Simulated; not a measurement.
# CH₄ClGaOS: a spread of methods and bases, part 2 of 2

Gaussian basis; the settings change from run to run. Earlier steps stand in the parts before.

## 7. B3LYP5/def2-TZVPP

Options: charge +1, multiplicity 2, atoms shaken by 0.08 Å, relativity set to scalar.

Input file in.yaml:

```yaml
crystal:
  periodic: [false, false, false]
  atoms:
    - {symbol: C, position_ang: [1.184659, 0.755795, 0.750977]}
    - {symbol: O, position_ang: [0.341053, -0.323176, 0.603856]}
    - {symbol: Ga, position_ang: [-0.971856, -0.477904, -0.788043]}
    - {symbol: S, position_ang: [-2.053318, -2.318826, -0.799694]}
    - {symbol: Cl, position_ang: [-1.097175, 1.134218, -2.191473]}
    - {symbol: H, position_ang: [1.034994, 1.391910, 1.713633]}
    - {symbol: H, position_ang: [2.342014, 0.900131, 0.648836]}
    - {symbol: H, position_ang: [0.862893, 1.699347, -0.036815]}
    - {symbol: H, position_ang: [-1.365433, -2.925135, 0.382069]}
basis:
  gaussian: {orbitals: def2-TZVPP}
total_charge: 1
magnetization: {spin_polarized: true, initial_magnetization: 1}
hamiltonian: {xc: {name: B3LYP5}, pseudopotentials: {relativity: scalar}}
output: {forces: true}
```

Command:

```sh
$ dft run in.yaml --threads 4 --pin off --events-out ev --progress --plain --max-ram 10444MiB
```

Output, cut to the lines that bear on the results:

```text
Functional definition: B3LYP5
  name "B3LYP5"
  cite "Stephens, Devlin, Chabalowski & Frisch, J. Phys. Chem. 98, 11623 (1994) doi:10.1021/j100096a001"
  cite "Becke, Phys. Rev. A 38, 3098 (1988) doi:10.1103/PhysRevA.38.3098"
  cite "Lee, Yang & Parr, Phys. Rev. B 37, 785 (1988) doi:10.1103/PhysRevB.37.785"
  cite "Vosko, Wilk & Nusair, Can. J. Phys. 58, 1200 (1980) doi:10.1139/p80-159"
[...]
1579 factors; their error is unknown
[...]
mean field -79345.46536896 eV, -2915.8920700212 hartree, gradient 9.3e-7 eV, S^2 0.761481; 6 other end points of the search recorded, 0 dependent functions left out
[...]
reference -79345.46565162 eV, -2915.8920804087 hartree; 41, 40 occupied and 209, 210 virtual orbitals, 1579 factors
Total energy: -79345.46565162 eV, -2915.8920804087 hartree
Relativity: scalar
Atom 0 at     1.184659     0.755795     0.750977 Å, force    -0.923660     5.788162    -2.216840 eV/Å
Atom 1 at     0.341053    -0.323176     0.603856 Å, force     1.385909     0.320742     0.227057 eV/Å
Atom 2 at    -0.971856    -0.477904    -0.788043 Å, force     0.562603     1.296115    -0.383936 eV/Å
Atom 3 at    -2.053318    -2.318826    -0.799694 Å, force     0.815295    -1.732296     2.063453 eV/Å
Atom 4 at    -1.097175     1.134218    -2.191473 Å, force     0.100722    -0.615385     0.675791 eV/Å
Atom 5 at     1.034994     1.391910     1.713633 Å, force    -0.043161    -1.588409    -0.402858 eV/Å
Atom 6 at     2.342014     0.900131     0.648836 Å, force    -1.421215    -1.965589     0.344954 eV/Å
Atom 7 at     0.862893     1.699347    -0.036815 Å, force     0.656724    -2.622533     1.668058 eV/Å
Atom 8 at    -1.365433    -2.925135     0.382069 Å, force    -1.133217     1.119193    -1.975679 eV/Å
Dipole moment:     0.501222    -0.155009     0.755927 e Å
```

Wall time 39 s (4 threads of Arm Neoverse V2, shared host); peak memory 1.6 GiB.

Largest force 6.267 eV/Å, ⟨S²⟩ 0.761.

## 8. rPW86-PBE/pcseg-2

This run has unrestricted orbitals, a point charge of 2.00 e beside it, rVV10 dispersion, relativity set to none, the search for lower states set to light.

Input file in.yaml:

```yaml
crystal:
  periodic: [false, false, false]
  atoms:
    - {symbol: C, position_ang: [1.110155, 0.972298, 0.637867]}
    - {symbol: O, position_ang: [0.341270, -0.205842, 0.540204]}
    - {symbol: Ga, position_ang: [-0.884332, -0.489019, -0.699993]}
    - {symbol: S, position_ang: [-1.983162, -2.364703, -0.718729]}
    - {symbol: Cl, position_ang: [-1.251916, 1.031385, -2.151166]}
    - {symbol: H, position_ang: [0.961303, 1.421556, 1.624554]}
    - {symbol: H, position_ang: [2.170909, 0.726362, 0.527686]}
    - {symbol: H, position_ang: [0.851099, 1.718739, -0.121157]}
    - {symbol: H, position_ang: [-1.315326, -2.810786, 0.360734]}
basis:
  gaussian: {orbitals: pcseg-2, point_charges: [{charge: 2.00, position_ang: [6.430, 0.642, -0.239]}]}
magnetization: {spin_polarized: true, initial_magnetization: 0}
hamiltonian: {xc: {name: rPW86-PBE}, dispersion: rvv10, pseudopotentials: {relativity: none}}
scf: {lower_state_search: light}
output: {forces: true}
```

Same command.

Output, cut to the lines that bear on the results:

```text
Functional definition: rPW86-PBE+rVV10
  name "rPW86-PBE+rVV10"
  cite "Murray, Lee & Langreth, J. Chem. Theory Comput. 5, 2754 (2009) doi:10.1021/ct900365q"
  cite "Perdew, Burke & Ernzerhof, Phys. Rev. Lett. 77, 3865 (1996) doi:10.1103/PhysRevLett.77.3865"
  cite "Vydrov & Van Voorhis, J. Chem. Phys. 133, 244103 (2010) doi:10.1063/1.3521275"
  cite "Sabatini, Gorni & de Gironcoli, Phys. Rev. B 87, 041108(R) (2013) doi:10.1103/PhysRevB.87.041108"
  parent "pbe"
[...]
1420 factors; their error is unknown
[...]
mean field -78931.75634773 eV, -2900.6885439130 hartree, gradient 2.0e-5 eV, S^2 0.000000; 0 other end points of the search recorded, 0 dependent functions left out
[...]
reference -78931.75648065 eV, -2900.6885487978 hartree; 41, 41 occupied and 186, 186 virtual orbitals, 1420 factors
Total energy: -78931.75648065 eV, -2900.6885487978 hartree
Atom 0 at     1.110155     0.972298     0.637867 Å, force    -0.579039     0.218963     0.099754 eV/Å
Atom 1 at     0.341270    -0.205842     0.540204 Å, force     0.921625    -0.041610     0.740783 eV/Å
Atom 2 at    -0.884332    -0.489019    -0.699993 Å, force    -1.007742    -0.415157    -0.627453 eV/Å
Atom 3 at    -1.983162    -2.364703    -0.718729 Å, force    -0.159962    -0.094218    -0.196274 eV/Å
Atom 4 at    -1.251916     1.031385    -2.151166 Å, force     0.097483     0.328120    -0.207350 eV/Å
Atom 5 at     0.961303     1.421556     1.624554 Å, force     0.080052     0.071147     0.111471 eV/Å
Atom 6 at     2.170909     0.726362     0.527686 Å, force     0.648544    -0.081772    -0.050669 eV/Å
Atom 7 at     0.851099     1.718739    -0.121157 Å, force     0.009604     0.128474    -0.116470 eV/Å
Atom 8 at    -1.315326    -2.810786     0.360734 Å, force     0.096491    -0.108544     0.229519 eV/Å
Dipole moment:    -0.326931    -0.158514     0.159623 e Å
```

It took 14 s on 4 threads of Arm Neoverse V2, shared host; peak memory 0.51 GiB.

Largest force 1.258 eV/Å, dipole 1.91 D, ⟨S²⟩ 0.000.

## 9. B3LYP/def2-mTZVP

Options: charge -1, multiplicity 2, atoms shaken by 0.03 Å, finite nuclei, D3(BJ) dispersion.

Input file in.yaml:

```yaml
crystal:
  periodic: [false, false, false]
  atoms:
    - {symbol: C, position_ang: [1.121116, 0.957348, 0.668810]}
    - {symbol: O, position_ang: [0.331221, -0.213863, 0.545689]}
    - {symbol: Ga, position_ang: [-0.868554, -0.488950, -0.722206]}
    - {symbol: S, position_ang: [-1.971611, -2.337963, -0.714059]}
    - {symbol: Cl, position_ang: [-1.246509, 1.032494, -2.143773]}
    - {symbol: H, position_ang: [1.008692, 1.438912, 1.601202]}
    - {symbol: H, position_ang: [2.160640, 0.703591, 0.479844]}
    - {symbol: H, position_ang: [0.839643, 1.678721, -0.166311]}
    - {symbol: H, position_ang: [-1.370027, -2.802939, 0.340087]}
basis:
  gaussian: {orbitals: def2-mTZVP, nuclear_model: gaussian}
total_charge: -1
magnetization: {spin_polarized: true, initial_magnetization: 1}
hamiltonian: {xc: {name: B3LYP}, dispersion: d3bj}
output: {forces: true}
```

The command is unchanged.

Output, cut to the lines that bear on the results:

```text
Functional definition: B3LYP
  name "B3LYP"
  cite "Stephens, Devlin, Chabalowski & Frisch, J. Phys. Chem. 98, 11623 (1994) doi:10.1021/j100096a001"
  cite "Becke, Phys. Rev. A 38, 3098 (1988) doi:10.1103/PhysRevA.38.3098"
  cite "Lee, Yang & Parr, Phys. Rev. B 37, 785 (1988) doi:10.1103/PhysRevB.37.785"
  cite "Vosko, Wilk & Nusair, Can. J. Phys. 58, 1200 (1980) doi:10.1139/p80-159"
[...]
1241 factors; integrals over basis functions are off by at most 1.0e-3 eV
[...]
mean field -78891.12631962 eV, -2899.1954179202 hartree, gradient 2.9e-5 eV, S^2 0.751848; 3 other end points of the search recorded, 0 dependent functions left out
[...]
reference -78891.12660325 eV, -2899.1954283434 hartree; 42, 41 occupied and 93, 94 virtual orbitals, 1241 factors
Total energy: -78891.50748989 eV, -2899.2094256692 hartree
Atom 0 at     1.121116     0.957348     0.668810 Å, force    -0.595222    -0.286554    -2.764065 eV/Å
Atom 1 at     0.331221    -0.213863     0.545689 Å, force     1.596080     0.565116     2.495832 eV/Å
Atom 2 at    -0.868554    -0.488950    -0.722206 Å, force     1.117890    -0.465349    -0.192354 eV/Å
Atom 3 at    -1.971611    -2.337963    -0.714059 Å, force    -2.651425    -2.152524    -1.106743 eV/Å
Atom 4 at    -1.246509     1.032494    -2.143773 Å, force    -0.860736     2.670087    -2.228294 eV/Å
Atom 5 at     1.008692     1.438912     1.601202 Å, force    -0.136459     0.566814     1.275766 eV/Å
Atom 6 at     2.160640     0.703591     0.479844 Å, force     0.448020     0.018612     0.236401 eV/Å
Atom 7 at     0.839643     1.678721    -0.166311 Å, force     0.308567    -0.330849     0.945108 eV/Å
Atom 8 at    -1.370027    -2.802939     0.340087 Å, force     0.773285    -0.585353     1.338350 eV/Å
Dipole moment:     0.230992     0.232866     0.306235 e Å
```

Run time: 6 s. Hardware: 4 threads of Arm Neoverse V2, shared host; peak memory 0.52 GiB.

Largest force 3.590 eV/Å, ⟨S²⟩ 0.752.

## 10. PBE0/ANO-RCC-VTZP

Input file in.yaml:

```yaml
crystal:
  periodic: [false, false, false]
  atoms:
    - {symbol: C, position_ang: [1.110155, 0.972298, 0.637867]}
    - {symbol: O, position_ang: [0.341270, -0.205842, 0.540204]}
    - {symbol: Ga, position_ang: [-0.884332, -0.489019, -0.699993]}
    - {symbol: S, position_ang: [-1.983162, -2.364703, -0.718729]}
    - {symbol: Cl, position_ang: [-1.251916, 1.031385, -2.151166]}
    - {symbol: H, position_ang: [0.961303, 1.421556, 1.624554]}
    - {symbol: H, position_ang: [2.170909, 0.726362, 0.527686]}
    - {symbol: H, position_ang: [0.851099, 1.718739, -0.121157]}
    - {symbol: H, position_ang: [-1.315326, -2.810786, 0.360734]}
basis:
  gaussian: {orbitals: ANO-RCC-VTZP}
hamiltonian: {xc: {name: PBE0}}
output: {forces: true}
```

Launched as before.

Output, cut to the lines that bear on the results:

```text
Functional definition: PBE0
  name "PBE0"
  cite "Adamo & Barone, J. Chem. Phys. 110, 6158 (1999) doi:10.1063/1.478522"
  cite "Perdew, Burke & Ernzerhof, Phys. Rev. Lett. 77, 3865 (1996) doi:10.1103/PhysRevLett.77.3865"
  parent pbe
[...]
1925 factors; their error is unknown
[...]
mean field -79460.62934091 eV, -2920.1242679295 hartree, gradient 3.7e-5 eV, S^2 0.000000; 0 other end points of the search recorded, 0 dependent functions left out
[...]
reference -79460.62940092 eV, -2920.1242701346 hartree; 41, 41 occupied and 186, 186 virtual orbitals, 1925 factors
Total energy: -79460.62940092 eV, -2920.1242701346 hartree
Relativity: scalar
Atom 0 at     1.110155     0.972298     0.637867 Å, force     0.034160     0.077664    -0.014431 eV/Å
Atom 1 at     0.341270    -0.205842     0.540204 Å, force    -0.106661    -0.060949    -0.082637 eV/Å
Atom 2 at    -0.884332    -0.489019    -0.699993 Å, force     0.048699    -0.010904     0.063671 eV/Å
Atom 3 at    -1.983162    -2.364703    -0.718729 Å, force     0.046239     0.092682    -0.008293 eV/Å
Atom 4 at    -1.251916     1.031385    -2.151166 Å, force     0.009513    -0.045380     0.042296 eV/Å
Atom 5 at     0.961303     1.421556     1.624554 Å, force    -0.003630    -0.024604    -0.033983 eV/Å
Atom 6 at     2.170909     0.726362     0.527686 Å, force    -0.041635    -0.002408     0.001933 eV/Å
Atom 7 at     0.851099     1.718739    -0.121157 Å, force     0.006897    -0.029214     0.026246 eV/Å
Atom 8 at    -1.315326    -2.810786     0.360734 Å, force     0.006420     0.003113     0.005197 eV/Å
Dipole moment:     0.162468    -0.031206     0.208898 e Å
```

It took 11 s on 4 threads of Arm Neoverse V2, shared host; peak memory 1.1 GiB.

Largest force 0.148 eV/Å, dipole 1.28 D.

## 11. All runs side by side

```
             level  charge  multiplicity               geometry  functions  energy (eV)   time
   wPBEh/def2-TZVP       0             1                 shaken        208   -78870.225    7 s
    RPA/def2-TZVPD      -1             2                relaxed        259   -78818.042   66 s
r2SCANh/def2-mTZVP       0             3                relaxed        135   -78880.483   46 s
PBE0-DH/cc-pVTZ-DK       0             1                relaxed        227   -79455.197  5.5 s
r2SCAN0/cc-pVTZ-DK       0             1                relaxed        227   -79472.732  7.5 s
 B3LYP5/def2-TZVPP       1             2                 shaken        250   -79345.466   39 s
 rPW86-PBE/pcseg-2       0             1  relaxed, point charge        227   -78931.756   14 s
  B3LYP/def2-mTZVP      -1             2                 shaken        135   -78891.507    6 s
 PBE0/ANO-RCC-VTZP       0             1                relaxed        227   -79460.629   11 s
```

## 12. Results

This closing draws on all 2 parts.

| quantity | value |
| --- | --- |
| runs | 9 |
| quickest | PBE0-DH/cc-pVTZ-DK, 5.5 s |
| slowest | RPA/def2-TZVPD, 66 s |
| spread of total energies, same state and geometry | 17.5 eV |
| dipole, same state and geometry | 1.28 to 1.39 D |

What this shows: RPA/def2-TZVPD took 12 times as long as PBE0-DH/cc-pVTZ-DK. The jobs differ in tasks and options as well as level. The totals spread over 18 eV; they can't be compared across methods or bases. At the PBE0-D4/def2-TZVP geometry and in the same state, the sound runs without point charges leave forces up to 0.38 eV/Å (r2SCAN0/cc-pVTZ-DK), against 4.6 eV/Å where the atoms were moved.
